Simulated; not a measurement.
# CoO (Fm-3m): magnetic orders compared, part 4 of 4

Aim: at the geometry relaxed with parallel moments, start CoO (Fm-3m) in several magnetic orders and compare their energies.

DFT PBE+U (U_eff = 3.3 eV on Co 3d), scalar-relativistic, plane waves, PAW. Earlier steps stand in the parts before.

## (7) Seeking zero pressure in the chosen order

input.yaml reads:

```yaml
crystal:
  lattice:
    - [-2.162825702, -2.162825702, 4.325651404]
    - [-4.325651404, -2.162825702, 2.162825702]
    - [-2.162825702, -4.325651404, 2.162825702]
  atoms:
    - { symbol: Co, position: [0.0, 0.0, 0.0], spin: 2.81 }
    - { symbol: O, position: [1.25, -0.75, -0.75] }
    - { symbol: Co, position: [0.5, 0.5, 0.5], spin: -2.81 }
    - { symbol: O, position: [1.75, -0.25, -0.25] }
basis:
  ecutwfc: 420
  ecutrho_ratio: 4
kpoints:
  mp_grid: { grid: [10, 10, 10] }
hamiltonian:
  xc: pbe
  hubbard: { sites: [{ species: Co, l: d, u_eff: 3.3 }] }
scf:
  occupations: { method: gaussian, width: 0.05 }
  lower_state_search: "off"
output:
  forces: true
  stress: true
  eigenvalues: true
  populations: true
magnetization:
  spin_polarized: true
relax:
  f_tol: 0.01
  max_steps: 30
  cell: { stress_tol: 0.05 }
checkpoint:
  read: start.run
  write: ck
  compress: false
  write_wavefunctions: false
  write_every: 100000
```

start.run is the folder with the converged state of an earlier run on this cell.

Started as:

```console
$ dft run input.yaml --threads 2 --pin off --max-ram 5120MiB --backend cpu --events-out ev --progress --plain --runs-dir out
```

Output:

```text
Warning: checkpoint.read: spin seed differs: saved d5dbb5b28489…, current f26135647e5f…; the loaded state replaces the seed-built initial guess (but the starting_ns of a DFT+U solve that opens without the state's occupation matrices), so the run may converge into the producing seed's basin, or, where the symmetry group that follows from this deck's starting moments and starting_ns does not hold the saved magnetisation, lose that magnetisation at its first build. Where atoms have moved since the state was saved, this difference can also decide whether moments are moved with them. A self-consistent run of this deck without the state starts from its starting moments and, under a DFT+U term, its starting_ns
Warning: RAYON_NUM_THREADS=2 ignored (pool sized by the plan → 2); use --threads N
basis.fft_grid_basis auto: the FFT boxes are laid along the combinations [[1, 0, -1], [0, 1, -1], [0, 0, 1]] of the cell's own vectors, 3.059, 3.059 and 5.298 Å long. The dense box has 24×24×36 points. Along the cell's own vectors, as sized, it would have 36×36×36, 2.25 times as many. Of the 12 symmetry operations that the crystal satisfies within crystal.symmetry.tolerance (time reversal apart; of a slab, those that keep its plane) the dense box along the cell's own vectors carries 12, and the one as laid loses 8 of those. basis.fft_grid_basis: typed keeps the cell's own vectors: state it where this run's energies or levels are differenced outside the engine with another run's, or held beside a run that keeps those vectors.
Co: projections on atomic orbitals take those of the free atom [Ne] 3s2 3p6 3d7 4s2, of charge +0.00 (hamiltonian.pseudopotentials.projection_atoms); the dataset's partial waves leave at most 1.4e-6 of an orbital's norm unspanned inside its sphere
O: projections on atomic orbitals take those of the free atom [He] 2s2 2p4, of charge +0.00 (hamiltonian.pseudopotentials.projection_atoms); the dataset's partial waves leave at most 1.9e-8 of an orbital's norm unspanned inside its sphere
Engine: dft, x86_64-unknown-linux-gnu
Pseudopotentials: kind: paw
Pseudopotential: Co, paw, valence charge 17, recommended cutoff 420 eV (normal), Co.paw
Pseudopotential: O, paw, valence charge 6, recommended cutoff 420 eV (normal), O.paw
Functional definition: PBE
  parameter kappa = 0.804
  parameter beta = 0.06672455060314922
  exchange = pbe_x(kappa = kappa, mu = beta*pi^2/3)
  correlation = pbe_c(beta = beta)
Crystal: 4 atoms, lattice volume = 40.469 Å³
Basis set: ecut = 420 eV, 803 PW (Γ), FFT grids on a1−a3, a2−a3, a3, exchange–correlation on 48×48×72 points (8 copies of the dense FFT grid, shifted against one another)
Bands: 31, of which v1, the nominal top of the filled ones, is band 23 counted from 1 (22 counted from 0)
Symmetry: 12 space group operations
Space group: R-3m (ITA 166), of the structure as read, at distance tolerance 3.4e-5 Å
Magnetic group: BNS 166.102 (UNI 1332), of the structure as read, at distance tolerance 3.4e-5 Å
k-points: 116 of 1000
Non-local potential: Co, projectors of the file, l = 0: 3, l = 1: 2, l = 2: 3, l = 3: 1
Non-local potential: O, projectors of the file, l = 0: 2, l = 1: 2, l = 2: 1
PAW form: soft (Blöchl's): semilocal exchange-correlation on the pseudo side does not see the compensation charge
PAW one-centre angular grid: Co, 590 points (default); XC on 64 Gauss nodes
PAW one-centre angular grid: O, 110 points (default); XC on 64 Gauss nodes
Initial density: read from a saved state, or passed on in memory by an earlier SCF of this step, an earlier step, the calling program or the single point that the run made first
Starting moments: Σ|m| = 5.62 μB on 2 of 4 sites; this step starts from the density that it was given
Initial wavefunctions: pseudopotential atomic-orbital guess
Functional: x = pbe(κ = 0.804, μ = 0.2195149727645171), c = pbe(β = 0.06672455060314922)
the translation (0.5, 0.5, 0.5) carries every atom to within crystal.symmetry.tolerance of an atom of its element with the starting moment reversed, but both spin channels are solved: the run starts from a saved state that isn't shown to keep it, or this solve from the single point that its walk made first
iter 1 solved again at ethr=1.63e-8 eV; its pass at ethr=3.10e-3 eV (dr2=7.48e-6 eV) is discarded
SCF iter   1: F=—  HF=-11383.007888 eV  |F-HF|=—  |Δ(HF+E_count)|=         —  Δρ=5.46e-6 (↑5.46e-6 ↓5.45e-6)  dr2=6.26e-9  dr2_m=6.16e-9  M=0.000 μB ∫|m|=5.510 μB  β_m=0.30  ethr=1.63e-8  ⟨swp⟩=3.4  Hψ=47099  notcnv=0
preconditioner: auto → none  [insulator: Δε(μ)=2.084 eV  Ē_g=12.291 eV  σ=0.050 eV  W_gap=1.00  n_scr=16 (ndim 8)  ℏωp=32.0 eV  f_vac=0.000  D(μ)=0.00/eV (n_scr^D=0)  ε∞_Penn≈7.8]
SCF iter   2: F=-11383.007888 eV  HF=-11383.007888 eV  |F-HF|=7.81e-9  |Δ(HF+E_count)|=   1.60e-9  Δρ=4.45e-6 (↑4.45e-6 ↓4.45e-6)  dr2=2.75e-9  dr2_m=4.33e-9  M=0.000 μB ∫|m|=5.510 μB  ethr=1.36e-11  ⟨swp⟩=5.7  Hψ=25031  notcnv=0
SCF 1 converged in 2 iterations: F = -11383.007888 eV  dr2 = 2.75e-9
relax step   1: F+E_penalty+E_count = -11383.00788799 eV  Δ(F+E_penalty+E_count) = +0.000e0 eV  max|allowed force component| = 6.291e-10 eV/Å  Δτ_max = 0.0000 Å  P = -2.161 GPa  Ω = 40.469 Å³  (2 SCF iters, dr2 threshold 1.00e-7 eV, accepted)
[... 14 lines left out ...]
relax step   2: F+E_penalty+E_count = -11383.01337727 eV  Δ(F+E_penalty+E_count) = -5.489e-3 eV  max|allowed force component| = 9.874e-8 eV/Å  Δτ_max = 0.0000 Å  P = -0.860 GPa  Ω = 40.162 Å³  energy of the carried Pulay correction = +1.348e-3 eV  (6 SCF iters, dr2 threshold 4.00e-7 eV, accepted)
[... 10 lines left out ...]
relax step   3: F+E_penalty+E_count = -11383.01481826 eV  Δ(F+E_penalty+E_count) = -1.441e-3 eV  max|allowed force component| = 8.346e-8 eV/Å  Δτ_max = 0.0000 Å  P = +0.007 GPa  Ω = 39.962 Å³  energy of the carried Pulay correction = +2.251e-3 eV  (5 SCF iters, dr2 threshold 4.00e-7 eV, accepted)
[... 12 lines left out ...]
relax step   4: F+E_penalty+E_count = -11383.01267180 eV  Δ(F+E_penalty+E_count) = +2.146e-3 eV  max|allowed force component| = 3.406e-7 eV/Å  Δτ_max = 0.0000 Å  P = -0.066 GPa  Ω = 39.962 Å³  stress off target by 1.01e-1 GPa  SCF on the basis re-selected at this cell (its energy is not comparable with the rows above)  (7 SCF iters)
[... 10 lines left out ...]
relax step   5: F+E_penalty+E_count = -11383.01274380 eV  Δ(F+E_penalty+E_count) = -7.200e-5 eV  max|allowed force component| = 5.665e-7 eV/Å  Δτ_max = 0.0000 Å  P = -0.001 GPa  Ω = 39.947 Å³  energy of the carried Pulay correction = +6.735e-5 eV  (4 SCF iters, dr2 threshold 2.54e-8 eV, accepted)
[... 11 lines left out ...]
relax step   6: F+E_penalty+E_count = -11383.01267787 eV  Δ(F+E_penalty+E_count) = +6.592e-5 eV  max|allowed force component| = 6.366e-7 eV/Å  Δτ_max = 0.0000 Å  P = -0.002 GPa  Ω = 39.947 Å³  stress off target by 4.58e-3 GPa  SCF on the basis re-selected at this cell (its energy is not comparable with the rows above)  (7 SCF iters)
basis re-selected at this cell: Δ(F+E_penalty+E_count) = +6.592e-5 eV, ΔP = -0.001 GPa vs the last step (what re-selecting the basis moved, of the pressure what is left beyond the Pulay correction that the steps carried, after the strain that the cell walked since its last selection, with what the two solves' SCF thresholds leave and, on support functions, any second-order correction that the steps lacked; it is no measure of the basis error at this ecutwfc). This SCF's stress stands 4.58e-3 GPa from its target on what of the cell is left free (relax.cell.stress_tol is 5.00e-2 GPa) and its largest allowed force component is 6.37e-7 eV/Å (relax.f_tol is 1.00e-2 eV/Å): within both
SCF converged after 7 iterations
Magnetization: 0.0000 μB (23.0000 up, 23.0000 down)
Absolute magnetization: 5.4975 μB (∫|ρ↑−ρ↓|, with the PAW one-centre terms)
Spin contamination: 2.9023 ħ² per cell (⟨S²⟩ above its minimum at these occupations)
Per-site moments (μB) at R_I (Å): [(2.5448829884111546, 0.8883351098579869), (1.340710491846338e-7, 0.8883350860658589), (-2.5448831811161274, 0.8883350860658586), (1.3407104845182662e-7, 0.8883350860658586)]
Free energy (F): -11383.012678 eV
Harris-Foulkes:  -11383.012678 eV  (|F-HF|=5.46e-12)
Internal energy: -11383.012678 eV  (E = F + TS)
E sigma→0 (E₀):  -11383.012678 eV
Fermi energy:    13.244501 eV
--- Per-component energies (eV) ---
  E_band       = -658.301037
  E_kinetic    = 1232.309228
  E_local      = -6965.588706  (includes V_loc(G=0)·N_el)
  E_nonlocal   = 1029.355008
  E_hartree    = 2856.034864
  E_xc         = -456.883621
  E_vxc        = -587.003207  (∫ρ·V_xc dr)
  E_hubbard    = 1.101810  (on-site DFT+U / exact-exchange correction)
  E_vhub       = -21.903480  (the Hubbard potential's part of the band-sum identity)
  E_paw        = -3354.268257  (= ΣΔE_a)
  E_vpaw       = -1057.544334  (= ΣTr[D̂ρ^β])
  E_aug_tail   = 0.004807  (compensation charges beyond the density's cutoff)
  E_ewald      = -5725.077812
  E_smearing   = -0.000000  (= −TS)
  E_closure    = -0.000000  (closes the sum)
  Σ components = -11383.012678   (vs F -11383.012678, Δ=0.00e0)
--- Forces (eV/Å), atoms counted from 1 ---
  atom   1  Co     0.00000000    -0.00000000     0.00000000
  atom   2  O     -0.00000064    -0.00000064     0.00000064
  atom   3  Co     0.00000000    -0.00000000     0.00000000
  atom   4  O      0.00000064     0.00000064    -0.00000064
  max |Σ_I F_I| component: 0.00e0 eV/Å
--- Stress (GPa, compression-positive) ---
       -0.001684      -0.001447       0.001447
       -0.001447      -0.001684       0.001447
        0.001447       0.001447      -0.001684
  P = ⅓ Tr σ = -0.0017 GPa (-0.017 kbar)
--- Band table (eV; the first three rows and the last of 232) ---
  k-point 0 ↑: bands = ["-83.7645", "-80.5615", "-47.5689", "-46.7656", "-46.7656", "-44.0976", "-43.8014", "-43.8014", "-6.2739", "-5.0473", "5.3849", "7.0458", "7.0458", "8.6499", "9.1051", "9.1051", "10.6866", "10.6866", "10.7116", "10.7116", "10.7399", "11.1155", "11.1155", "14.3263", "14.8008", "16.0040", "16.0040", "18.2269", "22.8635", "26.4438", "26.4438"]
[... 3 lines left out ...]
Occupation matrices written to <dir>
--- Relaxed structure (4 steps of the walk, 4 accepted, 2 SCFs on fresh bases) ---
  F+E_penalty+E_count = -11383.01267787 eV   max|allowed force component| = 6.366e-7 eV/Å   (the final SCF, on the basis selected at the relaxed cell)
  cell:  # Å, volume = 39.9473 Å³
    - [-2.1310873350265362, -2.1310873350265362, 4.292076466287138]
    - [-4.292076466287138, -2.1310873350265362, 2.1310873350265362]
    - [-2.1310873350265362, -4.292076466287138, 2.1310873350265362]
  atoms:
    - { symbol: Co, position: [-1.436068760886322e-25, 4.7619954849113505e-26, 4.7993475742896736e-26] }
    - { symbol: O, position: [1.24999999660509, -0.7500000033949095, -0.7500000033949095] }
    - { symbol: Co, position: [0.49999999999999956, 0.5000000000000001, 0.5000000000000001] }
    - { symbol: O, position: [1.7500000033949097, -0.24999999660509054, -0.24999999660509037] }
--- Löwdin populations: 4 sites ---
  site symbol       q [e]    m [muB]
     0     Co     15.8251     2.6336
     1      O      7.0504     0.0000
     2     Co     15.8251    -2.6336
     3      O      7.0504     0.0000
  spilling = 0.005416 (of n_electrons = 46.000000)
```

Run time: 89 s. Hardware: 2 threads of Intel Xeon at 2.70GHz, shared host; peak memory 0.64 GiB.

How the relaxation went:

```
step  energy from step 1 (meV/atom)  largest force component (eV/Å)  pressure (GPa)  volume (Å³/atom)
   1                            0.0                           0.000           -2.16            10.117
   2                           -1.4                           0.000           -0.86            10.041
   3                           -1.7                           0.000            0.01             9.991
   4                           -1.2                           0.000           -0.07             9.991
   5                           -1.2                           0.000            0.00             9.987
   6                           -1.2                           0.000            0.00             9.987
```

Step 1 is the start. Step 4 repeats a cell on a basis chosen anew, so the energy can jump there without a move. Step 6 repeats the geometry before it on a plane-wave basis chosen anew for the final cell, which leaves the energy as it was.

Read off: volume 9.987 Å³/atom, pressure 0.00 GPa, mesh gap 2.16 eV, moments in the atoms' spheres Co 2.54, -2.54 μB.

## (8) Outcome

The summary covers parts 1 to 4.

```
                  quantity                                                   value
              orders tried                                                       3
                    lowest  antiferromagnetic, propagation vector (1/2, 1/2, -1/2)
      largest moment there                                                 2.55 μB
             next above it                            ferromagnetic, 42.8 meV/atom
volume in the chosen order                                9.99 Å³/atom at 0.00 GPa
```

**Reading.** Of the orders that kept their pattern, the lowest is: antiferromagnetic, propagation vector (1/2, 1/2, -1/2). The next lies 42.8 meV/atom higher. Under stress at this geometry, and so lower once relaxed: antiferromagnetic, propagation vector (1/2, 1/2, -1/2) (-2.2 GPa). Only these orders were tried, at zero temperature; the one found in experiment may not be among them. Open d and f shells can converge to several self-consistent states; these numbers belong to the ones reached here.
